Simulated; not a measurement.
# Ge: single point

Aim: for Ge, one run (single point).

Method: DFT HSE06, scalar-relativistic, plane waves, PAW, in the unnamed code.

**The experiment to reproduce.**

Ge-III is a metastable tetragonal form of germanium, obtained on release of pressure. The values here were measured on a recovered sample that had been cut from a single-crystalline ingot and had become a slightly textured polycrystal [1].

Rietveld refinement of its X-ray diffraction pattern confirmed the tetragonal structure and gave a = 5.927 ± 0.002 Å and c = 6.969 ± 0.006 Å, similar to earlier reports for this phase [1]. The cell volume is 244.8 ± 0.5 Å³ for 12 atoms [1], which makes Ge-III roughly 10% denser than ordinary diamond-type germanium. The atoms occupy two inequivalent sites, one on the special position (x, x, 0) and the other in a general position [1], so a calculation has four free internal coordinates to relax along with a and c. The enantiomorphic space group P4₁2₁2 describes the mirror image of the same structure and must give the same energy and phonon frequencies.

Raman spectra taken at several spots on the same sample showed a low group of lines (88, 99 and 149 cm⁻¹), a middle group (185, 191, 212, 228 and 244 cm⁻¹) and a separate line at 273 cm⁻¹ [1]. Diamond-type germanium has a single first-order Raman line, at a higher frequency than any of these, so the nine peaks are best compared with zone-centre modes of Ge-III. Their intensities changed strongly from spot to spot [1], which makes the positions a better test of a calculation than the relative heights.

A tenth peak, at 300 cm⁻¹ [1], is doubtful as a mode of Ge-III. It coincides with the first-order line of diamond-type germanium and may come from a remnant of that phase, so it should not be used to judge the highest calculated frequency.

Sources

[1] "Dramatic Changes in Thermoelectric Power of Germanium under Pressure: Printing n–p Junctions by Applied Stress" (2017, doi:10.1038/srep44220)

Compared below:

“Properties of the exotic metastable ST12 germanium allotrope”, 2017, pmc:5216117 reports, for a powder of Ge: band gap 0.74 ± 0.02 eV (direct).

The runs below are set against these values where they give the same quantity.

### 1 The structure to begin with

It takes space group P4_32_12 (No. 96, tetragonal). The conventional cell has a = 5.933 Å, b = 5.933 Å, c = 6.980 Å, α = 90.00°, β = 90.00°, γ = 90.00°. Around Ge (site symmetry 2) lie 4 Ge at 2.49 to 2.50 Å. Ge (site symmetry 1) has 4 Ge at 2.49 to 2.50 Å as nearest neighbours.

As a file:

```
Ge
1.0
     5.93284    0.00000    0.00000
     0.00000    5.93284    0.00000
     0.00000    0.00000    6.97970
Ge
12
Direct
  0.09010 0.09010 0.00000
  0.40990 0.59010 0.75000
  0.90990 0.90990 0.50000
  0.59010 0.40990 0.25000
  0.17196 0.37240 0.25660
  0.12760 0.67196 0.00660
  0.82804 0.62760 0.75660
  0.87240 0.32804 0.50660
  0.67196 0.12760 0.99340
  0.62760 0.82804 0.24340
  0.32804 0.87240 0.49340
  0.37240 0.17196 0.74340
```

### 2 Single point: Ge, no spin

input.yaml

```yaml
crystal:
  lattice:
    - [5.93284, 0.0, 0.0]
    - [0.0, 5.93284, 0.0]
    - [0.0, 0.0, 6.9797]
  atoms:
    - { symbol: Ge, position: [0.0901, 0.0901, 0.0] }
    - { symbol: Ge, position: [0.4099, 0.5901, 0.75] }
    - { symbol: Ge, position: [0.9099, 0.9099, 0.5] }
    - { symbol: Ge, position: [0.5901, 0.4099, 0.25] }
    - { symbol: Ge, position: [0.17196, 0.3724, 0.2566] }
    - { symbol: Ge, position: [0.1276, 0.67196, 0.0066] }
    - { symbol: Ge, position: [0.82804, 0.6276, 0.7566] }
    - { symbol: Ge, position: [0.8724, 0.32804, 0.5066] }
    - { symbol: Ge, position: [0.67196, 0.1276, 0.9934] }
    - { symbol: Ge, position: [0.6276, 0.82804, 0.2434] }
    - { symbol: Ge, position: [0.32804, 0.8724, 0.4934] }
    - { symbol: Ge, position: [0.3724, 0.17196, 0.7434] }
scf:
  occupations: { method: fixed }
output:
  forces: false
  stress: false
  eigenvalues: true
  eigenstates:
    kpoints:
      - [0.0, 0.0, 0.0]
      - [0.08333, 0.0, 0.0]
      - [0.16667, 0.0, 0.0]
      - [0.25, 0.0, 0.0]
      - [0.33333, 0.0, 0.0]
      - [0.41667, 0.0, 0.0]
      - [0.5, 0.0, 0.0]
      - [0.5, 0.08333, 0.0]
      - [0.5, 0.16667, 0.0]
      - [0.5, 0.25, 0.0]
      - [0.5, 0.33333, 0.0]
      - [0.5, 0.41667, 0.0]
      - [0.5, 0.5, 0.0]
      - [0.41667, 0.41667, 0.0]
      - [0.33333, 0.33333, 0.0]
      - [0.25, 0.25, 0.0]
      - [0.16667, 0.16667, 0.0]
      - [0.08333, 0.08333, 0.0]
      - [0.0, 0.0, 0.0]
      - [0.0, 0.0, 0.08333]
      - [0.0, 0.0, 0.16667]
      - [0.0, 0.0, 0.25]
      - [0.0, 0.0, 0.33333]
      - [0.0, 0.0, 0.41667]
      - [0.0, 0.0, 0.5]
      - [0.08333, 0.0, 0.5]
      - [0.16667, 0.0, 0.5]
      - [0.25, 0.0, 0.5]
      - [0.33333, 0.0, 0.5]
      - [0.41667, 0.0, 0.5]
      - [0.5, 0.0, 0.5]
      - [0.5, 0.08333, 0.5]
      - [0.5, 0.16667, 0.5]
      - [0.5, 0.25, 0.5]
      - [0.5, 0.33333, 0.5]
      - [0.5, 0.41667, 0.5]
      - [0.5, 0.5, 0.5]
      - [0.41667, 0.41667, 0.5]
      - [0.33333, 0.33333, 0.5]
      - [0.25, 0.25, 0.5]
      - [0.16667, 0.16667, 0.5]
      - [0.08333, 0.08333, 0.5]
      - [0, 0, 0.5]
    e_range: [-2.5, 3]
  write_density: true
  write_potential: true
  elf: true
  volumetric_format: npy
kpoints:
  mp_grid: { grid: [3, 3, 3] }
hamiltonian:
  xc: hse06
```

Launch:

```bash
$ dft run input.yaml --threads 8 --pin off --max-ram 49152MiB --backend cpu --events-out ev --progress --plain --runs-dir out
```

Standard output:

```text
Warning: RAYON_NUM_THREADS=8 ignored (pool sized by the plan → 8); use --threads N
Engine: dft, aarch64-unknown-linux-gnu
Pseudopotentials: kind: paw
Pseudopotential: Ge, paw, valence charge 14, recommended cutoff 420 eV (normal), Ge.paw
Functional definition: HSE06
  parameter a = 0.25
  parameter omega = 0.11/bohr
  exchange = pbe_x - a*pbe_x_sr(omega) + a*exact_x_sr(omega)
  correlation = pbe_c
davidson cushion auto → on  (no smearing: the cushion is to keep the highest requested band from converging to the state above it; pin scf.eigensolver.cushion to override)
Crystal: 12 atoms, lattice volume = 245.676 Å³
Basis set: ecut = 420 eV, 4799 PW (Γ)
Bands: 101, of which v1, the nominal top of the filled ones, is band 84 counted from 1 (83 counted from 0)
Symmetry: 8 space group operations
Space group: P43212 (ITA 96), of the structure as read, at distance tolerance 6.3e-5 Å
k-points: 6 of 27
Non-local potential: Ge, projectors of the file, l = 0: 2, l = 1: 2, l = 2: 3, l = 3: 1
PAW form: soft (Blöchl's): semilocal exchange-correlation on the pseudo side does not see the compensation charge
PAW frozen core: Ge, regenerated for the run's functional, and the local potential with it (the file was generated under x = pbe(κ = 0.804, μ = 0.2195149727645171), c = pbe(β = 0.06672455060314922))
PAW one-centre angular grid: Ge, 590 points (default); XC on 64 Gauss nodes
Initial density: superposition of atomic densities (neutral atoms: chi_scale 0, normalization atom), corrected by the library's trained network
Initial wavefunctions: pseudopotential atomic-orbital guess
Functional: x = pbe(κ = 0.804, μ = 0.2195149727645171), c = pbe(β = 0.06672455060314922), warm-up for x = pbe(κ = 0.804, μ = 0.2195149727645171) + 0.25 (exact − pbe) at short range (hse, ω = 0.20786987370883472 Å⁻¹), c = pbe(β = 0.06672455060314922); HSE06 as pw.x's `hse` composes it (authors' and Libxc's form: `xc: wpbeh`)
SCF iter   1: F=—  HF=-51537.941224 eV  |F-HF|=—  |Δ(HF+E_count)|=         —  Δρ=1.87e-3  dr2=9.46e-3  ethr=1.77e-3  ⟨swp⟩=7.0  Hψ=2388  notcnv=0
preconditioner: auto → none  [insulator: Δε(μ)=0.489 eV  Ē_g=22.337 eV  n_scr=80 (ndim 8)  ℏωp=30.7 eV  f_vac=0.000]
SCF iter   2: F=—  HF=-51537.941990 eV  |F-HF|=—  |Δ(HF+E_count)|=   7.66e-4  Δρ=8.28e-4  dr2=1.25e-3  ethr=5.63e-6  ⟨swp⟩=4.0  Hψ=1907  notcnv=0
SCF iter   3: F=—  HF=-51537.942389 eV  |F-HF|=—  |Δ(HF+E_count)|=   3.99e-4  Δρ=3.35e-4  dr2=2.21e-4  ethr=7.44e-7  ⟨swp⟩=3.0  Hψ=1523  notcnv=0
SCF iter   4: F=-51537.942494 eV  HF=-51537.942507 eV  |F-HF|=1.36e-5  |Δ(HF+E_count)|=   1.18e-4  Δρ=8.27e-5  dr2=2.30e-5  ethr=1.31e-7  ⟨swp⟩=3.0  Hψ=1592  notcnv=0
SCF 1 stopped early in 4 iterations: F = -51537.942494 eV  dr2 = 2.30e-5
Initial density: handed on by an earlier stage of this run
Initial wavefunctions: those handed on with the density
Functional: x = pbe(κ = 0.804, μ = 0.2195149727645171) + 0.25 (exact − pbe) at short range (hse, ω = 0.20786987370883472 Å⁻¹), c = pbe(β = 0.06672455060314922); HSE06 as pw.x's `hse` composes it (authors' and Libxc's form: `xc: wpbeh`)
Exchange kernel: α = 0.2500, screened, ω = 0.2079 Å⁻¹, Wigner–Seitz truncation, v(0) = 1043.2393 eV·Å³, q-mesh 3×3×3, nearest image of the exchange supercell L = 17.80 Å, pair-density grid 30×30×32, without the augmentation charges, whose exchange is taken in its separable form by FFT convolution over the k-point mesh (sized by the pseudopotential files, 40×40×48 at the most), smooth part of the exact exchange by density-matrix convolution
Frozen-core exchange: fock
SCF iter   1: F=—  HF=-51548.252702 eV  |F-HF|=—  |Δ(HF+E_count)|=         —  Δρ=1.30e-2  dr2=1.37e-1  ethr=1.37e-7  ⟨swp⟩=8.0  Hψ=3375  notcnv=0
preconditioner: auto → none  [insulator: Δε(μ)=0.937 eV  Ē_g=25.671 eV  n_scr=80 (ndim 8)  ℏωp=30.7 eV  f_vac=0.000]
SCF iter   2: F=—  HF=-51548.139969 eV  |F-HF|=—  |Δ(HF+E_count)|=   1.13e-1  Δρ=3.61e-3  dr2=1.61e-2  ethr=1.37e-7  ⟨swp⟩=4.5  Hψ=2555  notcnv=0
SCF iter   3: F=—  HF=-51548.195672 eV  |F-HF|=—  |Δ(HF+E_count)|=   5.57e-2  Δρ=3.00e-3  dr2=6.68e-3  ethr=1.37e-7  ⟨swp⟩=4.7  Hψ=2560  notcnv=0
SCF iter   4: F=—  HF=-51548.194441 eV  |F-HF|=—  |Δ(HF+E_count)|=   1.23e-3  Δρ=1.09e-3  dr2=1.16e-3  ethr=1.37e-7  ⟨swp⟩=3.0  Hψ=1944  notcnv=0
iter 5 solved again at ethr=2.64e-9 eV; its pass at ethr=1.37e-7 eV (dr2=4.44e-6 eV) is discarded
SCF iter   5: F=—  HF=-51548.194349 eV  |F-HF|=—  |Δ(HF+E_count)|=   9.15e-5  Δρ=2.67e-5  dr2=1.20e-4  ethr=2.64e-9  ⟨swp⟩=3.0  Hψ=3231  notcnv=0
SCF iter   6: F=-51548.195298 eV  HF=-51548.195317 eV  |F-HF|=1.87e-5  |Δ(HF+E_count)|=   9.68e-4  Δρ=1.45e-4  dr2=2.56e-5  ethr=2.64e-9  ⟨swp⟩=5.0  Hψ=2584  notcnv=0
SCF 2 stopped early in 6 iterations: F = -51548.195298 eV  dr2 = 2.56e-5
hybrid outer 1: dexx = +6.782e-2 eV, tail = 4.78e-4 eV
Exchange kernel: α = 0.2500, screened, ω = 0.2079 Å⁻¹, Wigner–Seitz truncation, v(0) = 1043.2393 eV·Å³, q-mesh 3×3×3, nearest image of the exchange supercell L = 17.80 Å, pair-density grid 30×30×32, without the augmentation charges, whose exchange is taken in its separable form by FFT convolution over the k-point mesh (sized by the pseudopotential files, 40×40×48 at the most), smooth part of the exact exchange by density-matrix convolution
Frozen-core exchange: fock
SCF iter   1: F=—  HF=-51548.198425 eV  |F-HF|=—  |Δ(HF+E_count)|=         —  Δρ=1.18e-4  dr2=1.55e-5  ethr=1.42e-6  ⟨swp⟩=3.0  Hψ=1379  notcnv=0
preconditioner: auto → none  [insulator: Δε(μ)=1.008 eV  Ē_g=25.463 eV  n_scr=80 (ndim 8)  ℏωp=30.7 eV  f_vac=0.000]
iter 2 solved again at ethr=5.59e-10 eV; its pass at ethr=8.49e-9 eV (dr2=9.39e-7 eV) is discarded
SCF iter   2: F=—  HF=-51548.198424 eV  |F-HF|=—  |Δ(HF+E_count)|=   1.15e-6  Δρ=2.30e-5  dr2=2.17e-6  ethr=5.59e-10  ⟨swp⟩=2.0  Hψ=3366  notcnv=0
SCF iter   3: F=—  HF=-51548.198432 eV  |F-HF|=—  |Δ(HF+E_count)|=   7.20e-6  Δρ=1.16e-5  dr2=2.70e-7  ethr=5.56e-10  ⟨swp⟩=5.0  Hψ=2014  notcnv=0
SCF iter   4: F=-51548.198431 eV  HF=-51548.198431 eV  |F-HF|=3.84e-8  |Δ(HF+E_count)|=   6.93e-8  Δρ=2.63e-6  dr2=3.86e-8  ethr=1.12e-10  ⟨swp⟩=3.0  Hψ=1372  notcnv=0
SCF 3 converged in 4 iterations: F = -51548.198431 eV  dr2 = 3.86e-8
hybrid outer 2: dexx = +9.162e-6 eV, tail = 3.38e-7 eV, Δε = 4.53e-3 eV (about 1.98e-4 eV left of the loop's levels)
the search or the solves at the SCF's close seem to have found levels that the self-consistency loop had missed (the run counts 1). By its estimate they hold under 1e-12 electrons; where the run keeps them, the occupations were computed again with them
NSCF: frozen V_eff on 43 k-points
hybrid SCF converged: 2 outer / 10 inner (+4 warm-up), last move |dexx| = 9.16e-6 eV, tail = 3.38e-7 eV
Stability not checked: this state was not tested for a lower state beside it, because the functional holds exact exchange (a hybrid, or Hartree-Fock), whose exchange loop this test does not read (fock_operator; see scf.lower_state_search)
Free energy (F): -51548.198432 eV
Frozen-core exchange: fock
Harris-Foulkes:  -51548.198432 eV  (|F-HF|=3.84e-8)
Internal energy: -51548.198432 eV  (E = F + TS)
E sigma→0 (E₀):  -51548.198432 eV
Fermi energy:    9.018782 eV
--- Per-component energies (eV) ---
  E_band       = -2033.567109
  E_kinetic    = 1323.034896
  E_local      = -27759.135642  (includes V_loc(G=0)·N_el)
  E_nonlocal   = 5026.049765
  E_hartree    = 12193.717158
  E_xc         = -730.321649
  E_vxc        = -623.201760  (∫ρ·V_xc dr)
  E_exx        = -653.132219  (= α·E_x^exact, valence–valence)
  E_paw        = -23767.213129  (= ΣΔE_a)
  E_vpaw       = -3081.475959  (= ΣTr[D̂ρ^β])
  E_aug_tail   = 0.003695  (compensation charges beyond the density's cutoff)
  E_ewald      = -17176.816824
  E_core_change = -4.384484  (= ΣΔE_core)
  E_smearing   = -0.000000  (= −TS)
  E_closure    = -0.000000  (closes the sum)
  Σ components = -51548.198432   (vs F -51548.198432, Δ=7.28e-12)
--- Band table (eV; the first three rows and the last of 6) ---
  k-point 0: bands = ["-18.5295", "-18.5037", "-18.5037", "-18.4921", "-18.4904", "-18.4904", "-18.4878", "-18.4717", "-18.4717", "-18.4707", "-18.4705", "-18.4597", "-18.4578", "-18.4334", "-18.4179", "-18.4179", "-18.4163", "-18.3936", "-18.3908", "-18.3908", "-18.3857", "-18.3857", "-18.3831", "-18.3818", "-18.3574", "-18.3560", "-18.3537", "-18.3537", "-18.3534", "-18.3345", "-18.3345", "-18.3198", "-18.3181", "-18.3119", "-18.3119", "-18.2948", "-18.2938", "-18.2934", "-18.2934", "-18.2924", "-18.2822", "-18.2602", "-18.2602", "-18.2593", "-18.2409", "-18.2409", "-18.2346", "-18.2346", "-18.2242", "-18.2177", "-18.2177", "-18.2027", "-18.1962", "-18.1962", "-18.1954", "-18.1929", "-18.1844", "-18.1550", "-18.1550", "-18.1406", "-4.8635", "-2.0919", "-2.0919", "-1.1659", "-0.5192", "-0.5192", "-0.3744", "2.1458", "2.6620", "2.6620", "2.7826", "3.2249", "4.7046", "4.9391", "4.9391", "5.3358", "5.5472", "5.8964", "5.8964", "7.0584", "7.8390", "7.9047", "7.9047", "8.7648", "10.9301", "11.2526", "11.2526", "12.0592", "12.8714", "13.4237", "13.5330", "14.0362", "14.0362", "14.0917", "14.6032", "14.6032", "15.6955", "15.9821", "16.4663", "16.4663", "16.5486"]
  k-point 1: bands = ["-18.5289", "-18.5209", "-18.4903", "-18.4901", "-18.4893", "-18.4870", "-18.4851", "-18.4771", "-18.4760", "-18.4746", "-18.4692", "-18.4690", "-18.4334", "-18.4244", "-18.4164", "-18.4130", "-18.4120", "-18.4037", "-18.4036", "-18.3948", "-18.3879", "-18.3804", "-18.3803", "-18.3793", "-18.3682", "-18.3628", "-18.3593", "-18.3492", "-18.3448", "-18.3370", "-18.3368", "-18.3253", "-18.3194", "-18.3136", "-18.3015", "-18.3001", "-18.2997", "-18.2943", "-18.2928", "-18.2898", "-18.2697", "-18.2634", "-18.2592", "-18.2581", "-18.2409", "-18.2352", "-18.2319", "-18.2297", "-18.2254", "-18.2245", "-18.2243", "-18.2126", "-18.1981", "-18.1980", "-18.1899", "-18.1849", "-18.1778", "-18.1646", "-18.1479", "-18.1429", "-4.5276", "-3.5488", "-1.0862", "-0.9144", "-0.7744", "-0.2795", "0.4240", "1.1532", "2.0625", "2.8099", "3.0211", "3.0712", "3.9994", "4.2517", "5.6954", "6.0853", "6.5491", "6.6524", "6.6906", "6.8407", "7.3255", "7.7458", "7.9225", "8.0986", "10.8327", "11.0543", "11.5853", "11.5891", "12.2859", "12.3626", "12.7483", "13.2243", "13.9429", "14.8338", "14.9435", "15.3405", "15.6213", "15.8326", "15.9142", "16.1822", "16.2544"]
  k-point 2: bands = ["-18.5198", "-18.5108", "-18.5049", "-18.5012", "-18.4920", "-18.4917", "-18.4846", "-18.4841", "-18.4666", "-18.4650", "-18.4553", "-18.4512", "-18.4508", "-18.4307", "-18.4233", "-18.4214", "-18.4041", "-18.4009", "-18.3965", "-18.3945", "-18.3920", "-18.3764", "-18.3751", "-18.3687", "-18.3598", "-18.3590", "-18.3537", "-18.3470", "-18.3388", "-18.3331", "-18.3319", "-18.3256", "-18.3209", "-18.3172", "-18.3129", "-18.3074", "-18.3032", "-18.3009", "-18.2880", "-18.2819", "-18.2701", "-18.2657", "-18.2563", "-18.2547", "-18.2489", "-18.2453", "-18.2438", "-18.2267", "-18.2172", "-18.2167", "-18.2143", "-18.2100", "-18.2039", "-18.1969", "-18.1964", "-18.1943", "-18.1852", "-18.1748", "-18.1521", "-18.1447", "-4.3818", "-3.0000", "-1.7242", "-1.5490", "-0.6275", "-0.4854", "0.3234", "0.7707", "1.7382", "2.0128", "3.5857", "3.9046", "4.4021", "5.1105", "5.8283", "5.9297", "5.9502", "6.8678", "6.9139", "7.1991", "7.4984", "8.0384", "8.5374", "8.6883", "10.3387", "11.7420", "12.0510", "12.3913", "12.5967", "13.0610", "13.2600", "13.5068", "13.6757", "13.9934", "14.0240", "14.2887", "14.4304", "14.5976", "15.5569", "15.6418", "16.3494"]
  k-point 5: bands = ["-18.5162", "-18.5149", "-18.5111", "-18.5072", "-18.4876", "-18.4864", "-18.4834", "-18.4801", "-18.4602", "-18.4591", "-18.4521", "-18.4495", "-18.4433", "-18.4368", "-18.4178", "-18.4123", "-18.4037", "-18.3980", "-18.3962", "-18.3898", "-18.3876", "-18.3819", "-18.3813", "-18.3688", "-18.3645", "-18.3609", "-18.3547", "-18.3526", "-18.3505", "-18.3403", "-18.3326", "-18.3277", "-18.3170", "-18.3152", "-18.3063", "-18.3019", "-18.2943", "-18.2915", "-18.2860", "-18.2775", "-18.2691", "-18.2662", "-18.2596", "-18.2542", "-18.2496", "-18.2476", "-18.2349", "-18.2312", "-18.2264", "-18.2242", "-18.2172", "-18.2134", "-18.2024", "-18.2002", "-18.1986", "-18.1945", "-18.1828", "-18.1770", "-18.1591", "-18.1547", "-3.5927", "-2.8058", "-2.2381", "-2.0790", "-1.1700", "-0.9801", "-0.4684", "0.1494", "2.6309", "2.7878", "3.9076", "4.3123", "5.2993", "5.7048", "6.1921", "6.3344", "6.7538", "7.0146", "7.1999", "7.2702", "7.8165", "7.8560", "8.3245", "8.6621", "11.0608", "11.1441", "11.3547", "11.6767", "11.7429", "12.0701", "12.3754", "12.6205", "13.1125", "13.2634", "13.4090", "13.7905", "14.1207", "14.6096", "14.8587", "15.5615", "15.8764"]
```

It took 12 min on 8 threads of Arm Neoverse V1, shared host; peak memory 3.2 GiB.

Density in a lattice plane of the grid's cell (edges 5.93 and 5.93 Å, at 0.000 of the third edge), which holds Ge.

Values in e/Å³, 12 rows by 12 columns:
```
 0.32  0.52  0.43  0.20  0.06  0.05  0.09  0.18  0.22  0.17  0.12  0.13
 0.28  0.51  0.53  0.25  0.08  0.05  0.06  0.11  0.14  0.08  0.07  0.12
 0.51  4.39  4.82  0.60  0.16  0.07  0.05  0.06  0.06  0.06  0.08  0.17
 0.78 26.46 29.45  1.20  0.23  0.10  0.06  0.05  0.03  0.06  0.14  0.22
 0.45  2.90  3.18  0.55  0.19  0.12  0.06  0.05  0.05  0.06  0.11  0.18
 0.18  0.31  0.32  0.20  0.11  0.07  0.06  0.06  0.06  0.05  0.06  0.09
 0.08  0.12  0.14  0.10  0.06  0.05  0.07  0.12  0.10  0.07  0.05  0.05
 0.10  0.12  0.14  0.09  0.06  0.06  0.11  0.19  0.23  0.16  0.08  0.06
 0.28  0.43  0.34  0.18  0.09  0.10  0.20  0.55  1.20  0.60  0.25  0.20
 1.15  5.91  1.63  0.34  0.14  0.14  0.32  3.18 29.45  4.82  0.53  0.43
 3.26 43.94  5.91  0.43  0.12  0.12  0.31  2.90 26.46  4.39  0.51  0.52
 0.87  3.26  1.15  0.28  0.10  0.08  0.18  0.45  0.78  0.51  0.28  0.32
```
Columns run along the first of these edges and rows up along the second, over one cell in 12 and 12 even steps from the bottom left corner. Atoms in the plane (fractional): Ge at (0.09, 0.09), Ge at (0.13, 0.67), Ge at (0.67, 0.13).

ELF in the same plane.

Values, 12 rows by 12 columns:
```
0.51 0.60 0.64 0.51 0.13 0.07 0.27 0.49 0.48 0.37 0.23 0.30
0.56 0.58 0.55 0.52 0.24 0.07 0.11 0.26 0.27 0.14 0.08 0.23
0.36 0.16 0.14 0.36 0.43 0.16 0.07 0.09 0.09 0.07 0.14 0.37
0.32 0.02 0.00 0.30 0.53 0.29 0.08 0.07 0.06 0.09 0.27 0.48
0.37 0.20 0.19 0.38 0.52 0.25 0.09 0.07 0.07 0.09 0.26 0.49
0.42 0.39 0.39 0.41 0.25 0.11 0.07 0.09 0.08 0.07 0.11 0.27
0.14 0.24 0.24 0.14 0.07 0.05 0.11 0.25 0.29 0.16 0.07 0.07
0.16 0.25 0.24 0.13 0.05 0.07 0.25 0.52 0.53 0.43 0.24 0.13
0.36 0.36 0.41 0.37 0.13 0.14 0.41 0.38 0.30 0.36 0.52 0.51
0.30 0.08 0.25 0.41 0.24 0.24 0.39 0.19 0.00 0.14 0.55 0.64
0.15 0.02 0.08 0.36 0.25 0.24 0.39 0.20 0.02 0.16 0.58 0.60
0.32 0.15 0.30 0.36 0.16 0.14 0.42 0.37 0.32 0.36 0.56 0.51
```
Columns run along the first of these edges and rows up along the second, over one cell in 12 and 12 even steps from the bottom left corner. Atoms in the plane (fractional): Ge at (0.09, 0.09), Ge at (0.13, 0.67), Ge at (0.67, 0.13).

Both are smooth fields of the valence electrons: close to the nuclei they are not physical.

Maxima of ELF outside the ion cores: 0.81 on the Ge–Ge line, 1.3 Å from Ge; 0.80 between the atoms, 1.3 Å from Ge.

### 3 Summary of results

| step | volume (Å³/atom) | pressure (GPa) | energy (eV) | gap on the mesh (eV) | time |
| --- | --- | --- | --- | --- | --- |
| 2 | 20.47 | n/a | -51548.198 | 1.01 | 12 min |

In words: A measured gap of Ge is 0.74 eV (direct; powder; “Properties of the exotic metastable ST12 germanium allotrope”, 2017, pmc:5216117); the calculated 1.01 eV misses it by +0.27 eV. It is a Kohn-Sham gap, without temperature or zero-point motion.
